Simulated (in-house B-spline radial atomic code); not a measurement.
**Bk: a fraction of an electron removed from 7s**

Aim: the energy of Bk as a fraction of an electron is removed from 7s, to see how far it bends away from a straight line.

The numbers are computed with in-house B-spline radial atomic code version 1 (non-relativistic Hartree-Fock (fractional occupations), spin-polarised, spherical fractional occupations, point nucleus, basis-set limit), except any that are marked as measured or tabulated.

**Experimental background.**

NIST Atomic Spectra Database reports: ionisation energy of Bk 6.19785 eV.

How close the calculation comes is told below.

## Step 1: The system

| Item | Value |
| --- | --- |
| element | berkelium (Z = 97) |
| charge | 0 |
| electrons | 97 |
| configuration | [Rn] 5f9 7s2 |
| Hamiltonian | non-relativistic |
| nucleus | point |

Outer shells as boxes (Hund's rule):

[Rn] 5f9 7s2
```
[Rn] core
5f [↑↓][↑↓][↑ ][↑ ][↑ ][↑ ][↑ ]
7s [↑↓]
```

Where spins are not typed, each open shell is filled with up spins first.

## Step 2: The start, at fraction 0

Input settings:

```ini
Z = 97
electrons = 97.0
configuration = [Rn] 5f9 7s2
hamiltonian = nr
method = hf,
spin_polarised = True
```

From the run's result record (rounded, not every field):

```text
{
  "status": "converged",
  "scf [iteration, energy, orbital gradient]": [
    [1, -29059.5047319, 1.38],
    [2, -29076.9214911, 0.775],
    [3, -29097.723138, 0.223],
    [4, -29099.2435955, 0.0702],
    [5, -29098.0941219, 0.111],
    [6, -29099.3636176, 0.0489],
    [7, -29099.4488059, 0.0319],
    [8, -29099.4865945, 0.0204],
    [9, -29099.505154, 0.0108],
    [10, -29099.5131623, 0.00116],
    [11, -29099.5132998, 0.000104],
    [12, -29099.5133014, 1.41e-05],
    [13, -29099.5133015, 2.24e-06],
    [14, -29099.5133015, 4.56e-07]
  ],
  "energy [hartree]": {"total": -29099.5133015, "kinetic": 29099.5132087, "nuclear": -69057.9777555, "coulomb": 11329.0840926, "exact_exchange": -470.132847344},
  "orbitals [hartree, bohr; first row names the columns]": [
    ["name", "occ", "eps", "<r>", "<r^2>", "<1/r>", "r_max", "density_at_nucleus", "spin_orbit_zeta"],
    ["1s up", 1.0, -4147.4094, 0.015583, 0.00032438, 96.437, 0.010351, 287130.0, "-"],
    ["1s down", 1.0, -4147.4095, 0.015583, 0.00032438, 96.437, 0.010351, 287130.0, "-"],
    ["2s up", 1.0, -733.90809, 0.065064, 0.0049583, 22.941, 0.055877, 32460.0, "-"],
    ["2s down", 1.0, -733.9033, 0.065063, 0.0049581, 22.941, 0.055877, 32461.0, "-"],
    ["2p up", 3.0, -710.57551, 0.054881, 0.0036415, 22.959, 0.043256, "-", 83.7],
    ["2p down", 3.0, -710.57288, 0.05488, 0.0036414, 22.96, 0.043256, "-", 83.701],
    ["3s up", 1.0, -190.98588, 0.16119, 0.029594, 9.0909, 0.1504, 7611.6, "-"],
    ["3s down", 1.0, -190.92115, 0.16118, 0.029591, 9.0916, 0.15039, 7612.9, "-"],
    ["3p up", 3.0, -179.44867, 0.15282, 0.026979, 9.0446, 0.14089, "-", 19.177],
    ["3p down", 3.0, -179.38083, 0.1528, 0.026975, 9.0456, 0.14088, "-", 19.181],
    ["3d up", 5.0, -158.16171, 0.13226, 0.02035, 8.987, 0.10965, "-", 3.2178],
    ["3d down", 5.0, -158.09227, 0.13224, 0.020342, 8.9888, 0.10963, "-", 3.2195],
    ["4s up", 1.0, -51.02065, 0.33965, 0.12968, 4.1746, 0.32528, 2097.2, "-"],
    ["4s down", 1.0, -50.997435, 0.33955, 0.12959, 4.1752, 0.3253, 2097.4, "-"],
    ["4p up", 3.0, -45.531945, 0.33839, 0.12961, 4.0969, 0.32175, "-", 5.1099],
    ["4p down", 3.0, -45.506398, 0.33826, 0.12948, 4.0977, 0.32177, "-", 5.1105],
    ["4d up", 5.0, -35.350081, 0.3328, 0.12702, 3.9494, 0.30879, "-", 0.78973],
    ["4d down", 5.0, -35.317669, 0.33261, 0.12682, 3.9502, 0.30882, "-", 0.78967],
    ["5s up", 1.0, -11.87589, 0.69604, 0.53995, 1.941, 0.66155, 529.49, "-"],
    ["5s down", 1.0, -11.628808, 0.69336, 0.53576, 1.95, 0.65983, 535.02, "-"],
    ["5p up", 3.0, -9.6104897, 0.72334, 0.58577, 1.8508, 0.6796, "-", 1.21],
    ["5p down", 3.0, -9.3260822, 0.72014, 0.58054, 1.8604, 0.67747, "-", 1.2241],
    ["4f up", 7.0, -21.168177, 0.3158, 0.11559, 3.7242, 0.25946, "-", 0.16923],
    ["4f down", 7.0, -21.08622, 0.31612, 0.11579, 3.72, 0.25985, "-", 0.16865],
    ["5d up", 5.0, -5.5974795, 0.79646, 0.71889, 1.6506, 0.72321, "-", 0.15652],
    ["5d down", 5.0, -5.2063316, 0.79258, 0.71202, 1.6597, 0.7201, "-", 0.15842],
    ["6s up", 1.0, -1.8154471, 1.5835, 2.7992, 0.80825, 1.4309, 92.515, "-"],
    ["6s down", 1.0, -1.7015143, 1.6194, 2.9284, 0.78486, 1.449, 84.555, "-"],
    ["6p up", 3.0, -1.0912377, 1.7775, 3.5574, 0.7173, 1.5632, "-", 0.17821],
    ["6p down", 3.0, -1.0031095, 1.8335, 3.7888, 0.6896, 1.5937, "-", 0.15744],
    ["5f up", 7.0, -0.84669531, 1.0771, 1.3854, 1.2115, 0.85417, "-", 0.018564],
    ["5f down", 2.0, -0.088859347, 1.2473, 2.0197, 1.0988, 0.8753, "-", 0.015282],
    ["7s up", 1.0, -0.16738835, 4.9784, 28.061, 0.24364, 4.1753, 5.7305, "-"],
    ["7s down", 1.0, -0.16307982, 5.0721, 29.146, 0.23986, 4.2589, 5.5977, "-"]
  ],
  "sum_r [bohr^k]": {"-1": 711.9379, "1": 61.29772, "2": 114.822},
  "density_at_nucleus [bohr^-3]": 659851.5,
  "spin_density_at_nucleus [bohr^-3]": 0.3893512,
  "mass_velocity [hartree]": -7648.774,
  "darwin [hartree]": 5353.878
}
```

It took 0.58 s on 1 thread, shared host.

## Step 3: 0.03 electron removed from 7s

Input settings:

```ini
Z = 97
electrons = 96.97
configuration = [Rn] 5f9 7s1.97
hamiltonian = nr
method = hf,
spin_polarised = True
```

Results of the run:

```text
{
  "status": "converged",
  "iterations": 15,
  "energy [hartree]": {"total": -29099.5084163, "kinetic": 29099.5085037, "nuclear": -69057.4056812, "coulomb": 11328.5165674, "exact_exchange": -470.127806249},
  "orbitals [hartree, bohr; first row names the columns]": [
    ["name", "occ", "eps", "<r>"],
    ["1s up", 1.0, -4147.4153, 0.015583],
    ["1s down", 1.0, -4147.4153, 0.015583],
    ["2s up", 1.0, -733.91397, 0.065064],
    ["2s down", 1.0, -733.90916, 0.065063],
    ["2p up", 3.0, -710.58139, 0.054881],
    ["2p down", 3.0, -710.57875, 0.05488],
    ["3s up", 1.0, -190.99176, 0.16119],
    ["3s down", 1.0, -190.92701, 0.16118],
    ["3p up", 3.0, -179.45455, 0.15282],
    ["3p down", 3.0, -179.3867, 0.1528],
    ["3d up", 5.0, -158.16758, 0.13226],
    ["3d down", 5.0, -158.09813, 0.13224],
    ["4s up", 1.0, -51.026532, 0.33965],
    ["4s down", 1.0, -51.003278, 0.33955],
    ["4p up", 3.0, -45.537819, 0.33839],
    ["4p down", 3.0, -45.512259, 0.33826],
    ["4d up", 5.0, -35.355954, 0.3328],
    ["4d down", 5.0, -35.323534, 0.33261],
    ["5s up", 1.0, -11.88178, 0.69604],
    ["5s down", 1.0, -11.63463, 0.69337],
    ["5p up", 3.0, -9.6163662, 0.72334],
    ["5p down", 3.0, -9.3319439, 0.72013],
    ["4f up", 7.0, -21.174048, 0.3158],
    ["4f down", 7.0, -21.092089, 0.31612],
    ["5d up", 5.0, -5.6033553, 0.79646],
    ["5d down", 5.0, -5.2122025, 0.79258],
    ["6s up", 1.0, -1.8213941, 1.5835],
    ["6s down", 1.0, -1.7072118, 1.6195],
    ["6p up", 3.0, -1.0971389, 1.7775],
    ["6p down", 3.0, -1.0088954, 1.8332],
    ["5f up", 7.0, -0.85257515, 1.0771],
    ["5f down", 2.0, -0.094718535, 1.2468],
    ["7s up", 1.0, -0.1729006, 4.9529],
    ["7s down", 0.97, -0.16259819, 5.0794]
  ],
  "sum_r [bohr^k]": {"-1": 711.932, "1": 61.12539, "2": 113.7099},
  "energy_minus_base [hartree]": 0.00488512265
}
```

It took 0.46 s on 1 thread, shared host.

energy_minus_base is the energy less that of the reference run.

## Step 4: 0.17 electron removed from 7s

Input settings:

```ini
Z = 97
electrons = 96.83
configuration = [Rn] 5f9 7s1.83
hamiltonian = nr
method = hf,
spin_polarised = True
```

Results of the run:

```text
{
  "status": "converged",
  "iterations": 16,
  "energy [hartree]": {"total": -29099.4857972, "kinetic": 29099.4857894, "nuclear": -69054.722089, "coulomb": 11325.8568796, "exact_exchange": -470.106377304},
  "orbitals [hartree, bohr; first row names the columns]": [
    ["name", "occ", "eps", "<r>"],
    ["1s up", 1.0, -4147.4429, 0.015583],
    ["1s down", 1.0, -4147.4429, 0.015583],
    ["2s up", 1.0, -733.94155, 0.065064],
    ["2s down", 1.0, -733.93667, 0.065063],
    ["2p up", 3.0, -710.60897, 0.054881],
    ["2p down", 3.0, -710.6063, 0.05488],
    ["3s up", 1.0, -191.01932, 0.16119],
    ["3s down", 1.0, -190.95448, 0.16118],
    ["3p up", 3.0, -179.48209, 0.15282],
    ["3p down", 3.0, -179.41422, 0.1528],
    ["3d up", 5.0, -158.19512, 0.13226],
    ["3d down", 5.0, -158.12567, 0.13224],
    ["4s up", 1.0, -51.054116, 0.33965],
    ["4s down", 1.0, -51.030692, 0.33955],
    ["4p up", 3.0, -45.565373, 0.33839],
    ["4p down", 3.0, -45.539752, 0.33826],
    ["4d up", 5.0, -35.383498, 0.3328],
    ["4d down", 5.0, -35.351046, 0.33261],
    ["5s up", 1.0, -11.909396, 0.69604],
    ["5s down", 1.0, -11.661942, 0.69338],
    ["5p up", 3.0, -9.6439211, 0.72335],
    ["5p down", 3.0, -9.3594317, 0.72013],
    ["4f up", 7.0, -21.201583, 0.3158],
    ["4f down", 7.0, -21.119618, 0.31612],
    ["5d up", 5.0, -5.6309061, 0.79647],
    ["5d down", 5.0, -5.2397306, 0.79258],
    ["6s up", 1.0, -1.8492427, 1.5833],
    ["6s down", 1.0, -1.7339367, 1.6198],
    ["6p up", 3.0, -1.1247828, 1.7776],
    ["6p down", 3.0, -1.0360199, 1.8316],
    ["5f up", 7.0, -0.88013876, 1.0771],
    ["5f down", 2.0, -0.12218469, 1.245],
    ["7s up", 1.0, -0.19865299, 4.8474],
    ["7s down", 0.83, -0.16059026, 5.1109]
  ],
  "sum_r [bohr^k]": {"-1": 711.9044, "1": 60.32703, "2": 108.6154},
  "energy_minus_base [hartree]": 0.0275042195
}
```

Wall time 0.48 s (1 thread, shared host).

## Step 5: 0.29 electron removed from 7s

Input settings:

```ini
Z = 97
electrons = 96.71
configuration = [Rn] 5f9 7s1.71
hamiltonian = nr
method = hf,
spin_polarised = True
```

Results of the run:

```text
{
  "status": "converged",
  "iterations": 15,
  "energy [hartree]": {"total": -29099.4666168, "kinetic": 29099.4668577, "nuclear": -69052.4136413, "coulomb": 11323.5709822, "exact_exchange": -470.090815415},
  "orbitals [hartree, bohr; first row names the columns]": [
    ["name", "occ", "eps", "<r>"],
    ["1s up", 1.0, -4147.4667, 0.015583],
    ["1s down", 1.0, -4147.4666, 0.015583],
    ["2s up", 1.0, -733.96528, 0.065064],
    ["2s down", 1.0, -733.96034, 0.065063],
    ["2p up", 3.0, -710.63269, 0.054881],
    ["2p down", 3.0, -710.63001, 0.05488],
    ["3s up", 1.0, -191.04303, 0.16119],
    ["3s down", 1.0, -190.97811, 0.16118],
    ["3p up", 3.0, -179.50578, 0.15282],
    ["3p down", 3.0, -179.4379, 0.1528],
    ["3d up", 5.0, -158.21881, 0.13226],
    ["3d down", 5.0, -158.14936, 0.13224],
    ["4s up", 1.0, -51.077845, 0.33965],
    ["4s down", 1.0, -51.054283, 0.33955],
    ["4p up", 3.0, -45.58908, 0.33839],
    ["4p down", 3.0, -45.563409, 0.33826],
    ["4d up", 5.0, -35.407196, 0.3328],
    ["4d down", 5.0, -35.374717, 0.33261],
    ["5s up", 1.0, -11.933152, 0.69603],
    ["5s down", 1.0, -11.685449, 0.69338],
    ["5p up", 3.0, -9.6676306, 0.72335],
    ["5p down", 3.0, -9.3830848, 0.72013],
    ["4f up", 7.0, -21.225273, 0.3158],
    ["4f down", 7.0, -21.143303, 0.31612],
    ["5d up", 5.0, -5.6546128, 0.79647],
    ["5d down", 5.0, -5.2634167, 0.79257],
    ["6s up", 1.0, -1.8731833, 1.5831],
    ["6s down", 1.0, -1.7569578, 1.6201],
    ["6p up", 3.0, -1.1485584, 1.7777],
    ["6p down", 3.0, -1.0593717, 1.8304],
    ["5f up", 7.0, -0.90385573, 1.0771],
    ["5f down", 2.0, -0.14581845, 1.2435],
    ["7s up", 1.0, -0.22075948, 4.7706],
    ["7s down", 0.71, -0.15911619, 5.1354]
  ],
  "sum_r [bohr^k]": {"-1": 711.8806, "1": 59.64792, "2": 104.3339},
  "energy_minus_base [hartree]": 0.0466846453
}
```

Run time: 0.45 s. Hardware: 1 thread, shared host.

## Step 6: 0.48 electron removed from 7s

Input settings:

```ini
Z = 97
electrons = 96.52
configuration = [Rn] 5f9 7s1.52
hamiltonian = nr
method = hf,
spin_polarised = True
```

Results of the run:

```text
{
  "status": "converged",
  "iterations": 15,
  "energy [hartree]": {"total": -29099.4365791, "kinetic": 29099.4366717, "nuclear": -69048.7464022, "coulomb": 11319.9444944, "exact_exchange": -470.071342974},
  "orbitals [hartree, bohr; first row names the columns]": [
    ["name", "occ", "eps", "<r>"],
    ["1s up", 1.0, -4147.5045, 0.015583],
    ["1s down", 1.0, -4147.5043, 0.015583],
    ["2s up", 1.0, -734.00298, 0.065064],
    ["2s down", 1.0, -733.99795, 0.065063],
    ["2p up", 3.0, -710.67038, 0.054881],
    ["2p down", 3.0, -710.66767, 0.05488],
    ["3s up", 1.0, -191.08069, 0.16119],
    ["3s down", 1.0, -191.01567, 0.16118],
    ["3p up", 3.0, -179.54343, 0.15282],
    ["3p down", 3.0, -179.47552, 0.1528],
    ["3d up", 5.0, -158.25645, 0.13226],
    ["3d down", 5.0, -158.187, 0.13224],
    ["4s up", 1.0, -51.115539, 0.33965],
    ["4s down", 1.0, -51.091768, 0.33955],
    ["4p up", 3.0, -45.626739, 0.33839],
    ["4p down", 3.0, -45.600994, 0.33826],
    ["4d up", 5.0, -35.444843, 0.3328],
    ["4d down", 5.0, -35.412324, 0.33261],
    ["5s up", 1.0, -11.970882, 0.69603],
    ["5s down", 1.0, -11.722803, 0.6934],
    ["5p up", 3.0, -9.7052913, 0.72335],
    ["5p down", 3.0, -9.4206579, 0.72012],
    ["4f up", 7.0, -21.26291, 0.3158],
    ["4f down", 7.0, -21.180931, 0.31612],
    ["5d up", 5.0, -5.6922686, 0.79648],
    ["5d down", 5.0, -5.3010385, 0.79257],
    ["6s up", 1.0, -1.9111649, 1.5829],
    ["6s down", 1.0, -1.7935499, 1.6206],
    ["6p up", 3.0, -1.1862935, 1.7778],
    ["6p down", 3.0, -1.0964681, 1.8285],
    ["5f up", 7.0, -0.94152233, 1.0771],
    ["5f down", 2.0, -0.18335217, 1.2413],
    ["7s up", 1.0, -0.25580279, 4.6682],
    ["7s down", 0.52, -0.15713243, 5.1702]
  ],
  "sum_r [bohr^k]": {"-1": 711.8427, "1": 58.57825, "2": 97.64413},
  "energy_minus_base [hartree]": 0.076722393
}
```

It took 0.45 s on 1 thread, shared host.

## Step 7: 0.5 electron removed from 7s

Input settings:

```ini
Z = 97
electrons = 96.5
configuration = [Rn] 5f9 7s1.5
hamiltonian = nr
method = hf,
spin_polarised = True
```

Results of the run:

```text
{
  "status": "converged",
  "iterations": 15,
  "energy [hartree]": {"total": -29099.4334383, "kinetic": 29099.4335201, "nuclear": -69048.3599432, "coulomb": 11319.5626453, "exact_exchange": -470.069660578},
  "orbitals [hartree, bohr; first row names the columns]": [
    ["name", "occ", "eps", "<r>"],
    ["1s up", 1.0, -4147.5084, 0.015583],
    ["1s down", 1.0, -4147.5083, 0.015583],
    ["2s up", 1.0, -734.00695, 0.065064],
    ["2s down", 1.0, -734.00191, 0.065063],
    ["2p up", 3.0, -710.67435, 0.054881],
    ["2p down", 3.0, -710.67164, 0.05488],
    ["3s up", 1.0, -191.08466, 0.16119],
    ["3s down", 1.0, -191.01963, 0.16118],
    ["3p up", 3.0, -179.54739, 0.15282],
    ["3p down", 3.0, -179.47948, 0.1528],
    ["3d up", 5.0, -158.26042, 0.13226],
    ["3d down", 5.0, -158.19097, 0.13224],
    ["4s up", 1.0, -51.119511, 0.33965],
    ["4s down", 1.0, -51.095719, 0.33955],
    ["4p up", 3.0, -45.630708, 0.33839],
    ["4p down", 3.0, -45.604955, 0.33826],
    ["4d up", 5.0, -35.448811, 0.3328],
    ["4d down", 5.0, -35.416288, 0.33261],
    ["5s up", 1.0, -11.974858, 0.69603],
    ["5s down", 1.0, -11.72674, 0.6934],
    ["5p up", 3.0, -9.7092603, 0.72335],
    ["5p down", 3.0, -9.4246177, 0.72012],
    ["4f up", 7.0, -21.266877, 0.3158],
    ["4f down", 7.0, -21.184897, 0.31612],
    ["5d up", 5.0, -5.6962371, 0.79648],
    ["5d down", 5.0, -5.3050033, 0.79257],
    ["6s up", 1.0, -1.9151654, 1.5829],
    ["6s down", 1.0, -1.7974082, 1.6206],
    ["6p up", 3.0, -1.1902689, 1.7778],
    ["6p down", 3.0, -1.1003783, 1.8283],
    ["5f up", 7.0, -0.94549179, 1.0771],
    ["5f down", 2.0, -0.1873076, 1.2411],
    ["7s up", 1.0, -0.25949365, 4.6585],
    ["7s down", 0.5, -0.156944, 5.1737]
  ],
  "sum_r [bohr^k]": {"-1": 711.8388, "1": 58.46589, "2": 96.94378},
  "energy_minus_base [hartree]": 0.0798631542
}
```

Run time: 0.49 s. Hardware: 1 thread, shared host.

## Step 8: 0.56 electron removed from 7s

Input settings:

```ini
Z = 97
electrons = 96.44
configuration = [Rn] 5f9 7s1.44
hamiltonian = nr
method = hf,
spin_polarised = True
```

Results of the run:

```text
{
  "status": "converged",
  "iterations": 15,
  "energy [hartree]": {"total": -29099.4240382, "kinetic": 29099.4240963, "nuclear": -69047.2002716, "coulomb": 11318.4171676, "exact_exchange": -470.065030496},
  "orbitals [hartree, bohr; first row names the columns]": [
    ["name", "occ", "eps", "<r>"],
    ["1s up", 1.0, -4147.5204, 0.015583],
    ["1s down", 1.0, -4147.5202, 0.015583],
    ["2s up", 1.0, -734.01887, 0.065064],
    ["2s down", 1.0, -734.01381, 0.065063],
    ["2p up", 3.0, -710.68627, 0.054881],
    ["2p down", 3.0, -710.68355, 0.05488],
    ["3s up", 1.0, -191.09657, 0.16119],
    ["3s down", 1.0, -191.03151, 0.16118],
    ["3p up", 3.0, -179.5593, 0.15282],
    ["3p down", 3.0, -179.49138, 0.1528],
    ["3d up", 5.0, -158.27232, 0.13226],
    ["3d down", 5.0, -158.20287, 0.13224],
    ["4s up", 1.0, -51.131431, 0.33965],
    ["4s down", 1.0, -51.107576, 0.33955],
    ["4p up", 3.0, -45.642618, 0.33839],
    ["4p down", 3.0, -45.616842, 0.33826],
    ["4d up", 5.0, -35.460717, 0.3328],
    ["4d down", 5.0, -35.428181, 0.33261],
    ["5s up", 1.0, -11.986788, 0.69603],
    ["5s down", 1.0, -11.738556, 0.6934],
    ["5p up", 3.0, -9.7211706, 0.72335],
    ["5p down", 3.0, -9.4365007, 0.72012],
    ["4f up", 7.0, -21.27878, 0.3158],
    ["4f down", 7.0, -21.196797, 0.31612],
    ["5d up", 5.0, -5.708146, 0.79648],
    ["5d down", 5.0, -5.3169009, 0.79257],
    ["6s up", 1.0, -1.9271677, 1.5828],
    ["6s down", 1.0, -1.8089883, 1.6207],
    ["6p up", 3.0, -1.2021972, 1.7778],
    ["6p down", 3.0, -1.1121129, 1.8277],
    ["5f up", 7.0, -0.95740335, 1.0771],
    ["5f down", 2.0, -0.19917704, 1.2404],
    ["7s up", 1.0, -0.270568, 4.6306],
    ["7s down", 0.44, -0.15639872, 5.1837]
  ],
  "sum_r [bohr^k]": {"-1": 711.8268, "1": 58.12899, "2": 94.84544},
  "energy_minus_base [hartree]": 0.0892632957
}
```

Wall time 0.48 s (1 thread, shared host).

[end of part 1 of 2]
